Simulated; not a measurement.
# Ca3SiN: from a guess to a relaxed structure, part 3 of 3

Where does this trial cell of Ca3SiN go when cell and atoms are let free?

DFT PBE, scalar-relativistic, plane waves, PAW. The steps go on from the part before.

## Step 5: Spin check on a coarse mesh

Contents of input.yaml:

```yaml
crystal:
  lattice:
    - [4.8003355655, 0.0, 0.0]
    - [0.0, 4.8003355655, 0.0]
    - [0.0, 0.0, 4.8003355655]
  atoms:
    - { symbol: Ca, position: [0.5, 0.0, 0.0] }
    - { symbol: Ca, position: [0.0, 0.5, 0.0] }
    - { symbol: Ca, position: [0.0, 0.0, 0.5] }
    - { symbol: Si, position: [0.5, 0.5, 0.5] }
    - { symbol: "N", position: [0.0, 0.0, 0.0], spin: 1.0 }
basis:
  ecutwfc: 420
kpoints:
  mp_grid: { grid: [4, 4, 4] }
hamiltonian:
  xc: pbe
scf:
  occupations: { method: gaussian, width: 0.1 }
  lower_state_search: "off"
output:
  forces: true
  stress: true
  eigenvalues: true
  populations: true
magnetization:
  spin_polarized: true
```

The run is started by

```bash
> dft run input.yaml --threads 1 --pin off --max-ram 2560MiB --backend cpu --events-out ev --progress --plain --runs-dir out
```

What it wrote, cut to the lines that bear on the results:

```text
[...]
SCF converged after 17 iterations
Magnetization: -0.0000 μB (19.5000 up, 19.5000 down)
Absolute magnetization: 0.0000 μB (∫|ρ↑−ρ↓|, with the PAW one-centre terms)
Spin contamination: 0.0000 ħ² per cell (⟨S²⟩ above its minimum at these occupations)
[...]
        0.000000      -0.051435       0.000000
        0.000000       0.000000      -0.051435
  P = ⅓ Tr σ = -0.0514 GPa (-0.514 kbar)
--- Band table (eV; the first three rows and the last of 20) ---
[... band rows left out ...]
[...]
--- Löwdin populations: 5 sites ---
  site symbol       q [e]    m [muB]
     0     Ca      8.4966     0.0000
     1     Ca      8.4966     0.0000
     2     Ca      8.4966     0.0000
     3     Si      5.6868    -0.0000
     4      N      6.7707     0.0000
  spilling = 0.026995 (of n_electrons = 39.000000)
```

It took 8.5 s on 1 thread of Arm Neoverse V1, shared host; peak memory 0.36 GiB.

Site by site:

| atom | Löwdin electrons |
| --- | --- |
| Ca1 | 8.50 |
| Ca2 | 8.50 |
| Ca3 | 8.50 |
| Si4 | 5.69 |
| N5 | 6.77 |

The Löwdin counts miss 1.05 of the 39 electrons, which the atomic orbitals do not span, so they are no charges.

The same cell is solved with trial moments on N. The largest site moment that stays is 0.00 μB and the cell's total 0.00 μB. The workflow keeps spin only above 0.25 μB on a site, so the next run goes without spin.

## Step 6: Full relaxation

The end of the coarse run is made exact in the group found at a tolerance of 0.06 Å and reduced to its primitive cell.

Contents of input.yaml:

```yaml
crystal:
  lattice:
    - [4.8003355655, 0.0, 0.0]
    - [0.0, 4.8003355655, 0.0]
    - [0.0, 0.0, 4.8003355655]
  atoms:
    - { symbol: Ca, position: [0.5, 0.0, 0.0] }
    - { symbol: Ca, position: [0.0, 0.5, 0.0] }
    - { symbol: Ca, position: [0.0, 0.0, 0.5] }
    - { symbol: Si, position: [0.5, 0.5, 0.5] }
    - { symbol: "N", position: [0.0, 0.0, 0.0] }
basis:
  ecutwfc: 420
kpoints:
  mp_grid: { grid: [8, 8, 8] }
hamiltonian:
  xc: pbe
scf:
  occupations: { method: gaussian, width: 0.1 }
output:
  forces: true
  stress: true
  eigenvalues: true
relax:
  adjacent_minimum: "off"
  f_tol: 0.01
  max_steps: 80
  cell: { stress_tol: 0.05 }
```

The run is started by

```bash
> dft run input.yaml --threads 1 --pin off --max-ram 2560MiB --backend cpu --events-out ev --progress --plain --runs-dir out
```

What it wrote, cut to the lines that bear on the results:

```text
Warning: RAYON_NUM_THREADS=1 ignored (pool sized by the plan → 1); use --threads N
[...]
[... 5 set-up lines as earlier in the session ...]
[...]
Crystal: 5 atoms, lattice volume = 110.615 Å³
[...]
  cell:  # Å, volume = 110.6152 Å³
    - [4.8003355655, 0.0, 0.0]
    - [0.0, 4.8003355655, 0.0]
    - [0.0, 0.0, 4.8003355655]
  atoms:
    - { symbol: Ca, position: [0.49999999999999994, 0.0, 0.0] }
    - { symbol: Ca, position: [0.0, 0.49999999999999994, 0.0] }
    - { symbol: Ca, position: [0.0, 0.0, 0.49999999999999994] }
    - { symbol: Si, position: [0.49999999999999994, 0.49999999999999994, 0.49999999999999994] }
    - { symbol: N, position: [0.0, 0.0, 0.0] }
```

Run time: 13 s. Hardware: 1 thread of Arm Neoverse V1, shared host; peak memory 0.39 GiB.

The steps of the relaxation:

```
step  E - E(step 1) (eV/cell)  largest force component (eV/Å)  pressure (GPa)  volume (Å³)
   1                   0.0000                          0.0000           -0.04       110.62
   2                   0.0000                          0.0000           -0.04       110.62
```

Step 1 is the start. Step 2 repeats the geometry before it on a plane-wave basis chosen anew for that cell, so its energy need not be comparable with the rows above.

|  | before | after | change |
| --- | --- | --- | --- |
| a (Å) | 4.800 | 4.800 | 0.0 % |
| b (Å) | 4.800 | 4.800 | 0.0 % |
| c (Å) | 4.800 | 4.800 | 0.0 % |
| volume (Å³/atom) | 22.12 | 22.12 | 0.0 % |
| shortest distance (Å) | 2.400 | 2.400 | 0.0 % |
| space group (0.01 Å) | Pm-3m | Pm-3m | same |

Forces and stress were held to the start's 48 operations: a distortion of lower symmetry was not tested.

## Step 7: Changing settings: ecutrho_ratio 4, chi_scale 0.1

input.yaml, as its differences from that of step 6:

```diff
@@ -13,2 +13,3 @@
   ecutwfc: 420
+  ecutrho_ratio: 4
 kpoints:
@@ -19,6 +20,7 @@
   occupations: { method: gaussian, width: 0.1 }
+  initial_density: { chi_scale: 0.1 }
 output:
   forces: true
+  eigenvalues: true
   stress: true
-  eigenvalues: true
 relax:
```

The run is started by

```bash
> dft run input.yaml --threads 1 --pin off --max-ram 2560MiB --backend cpu --events-out ev --progress --plain --runs-dir out
```

What it wrote, cut to the lines that bear on the results:

```text
Warning: RAYON_NUM_THREADS=1 ignored (pool sized by the plan → 1); use --threads N
[...]
[... 5 set-up lines as earlier in the session ...]
[...]
Crystal: 5 atoms, lattice volume = 110.615 Å³
[...]
  cell:  # Å, volume = 110.6152 Å³
    - [4.8003355655, 0.0, 0.0]
    - [0.0, 4.8003355655, 0.0]
    - [0.0, 0.0, 4.8003355655]
  atoms:
    - { symbol: Ca, position: [0.49999999999999994, 0.0, 0.0] }
    - { symbol: Ca, position: [0.0, 0.49999999999999994, 0.0] }
    - { symbol: Ca, position: [0.0, 0.0, 0.49999999999999994] }
    - { symbol: Si, position: [0.49999999999999994, 0.49999999999999994, 0.49999999999999994] }
    - { symbol: N, position: [0.0, 0.0, 0.0] }
```

It took 14 s on 1 thread of Arm Neoverse V1, shared host; peak memory 0.37 GiB.

| run | ending | energy change | pressure (GPa) | gap (eV) | force (eV/Å) | cycles | time |
| --- | --- | --- | --- | --- | --- | --- | --- |
| step 6 | converged | 0 | 0.0 | 0.00 | 0.00 | - | 13 s |
| variant | converged | 0.0 meV/atom | 0.0 | 0.00 | 0.00 | - | 14 s |

With the changed start the energy agrees within 0.5 meV/atom.

## Step 8: What came out

The summary covers parts 1 to 3. Changes of volume or cell count from the first structure of part 1.

| quantity | value |
| --- | --- |
| symmetry at the end (tolerance 0.05 Å) | space group Pm-3m (No. 221) |
| conventional cell | a = 4.800 Å, b = 4.800 Å, c = 4.800 Å, α = 90.00°, β = 90.00°, γ = 90.00° |
| volume | 22.12 Å³/atom |
| energy over the elements (uncorrected; H, N, O, F and Cl as molecules) | -0.62 eV/atom |
| gap on the mesh | none (metal) |

What this shows: The symmetry goes from space group P4mm (No. 99) to space group Pm-3m (No. 221), and the volume per atom grows by 14.2 % from the first guess. It lies below the elements, which doesn't yet make it stable: competing phases were not computed in this session. No finished test with a distortion of lower symmetry is shown, so the end may be a saddle point. A spin-polarised run here lost its starting moments, which speaks against magnetism, though one start doesn't rule it out. Other magnetic orders were not searched.
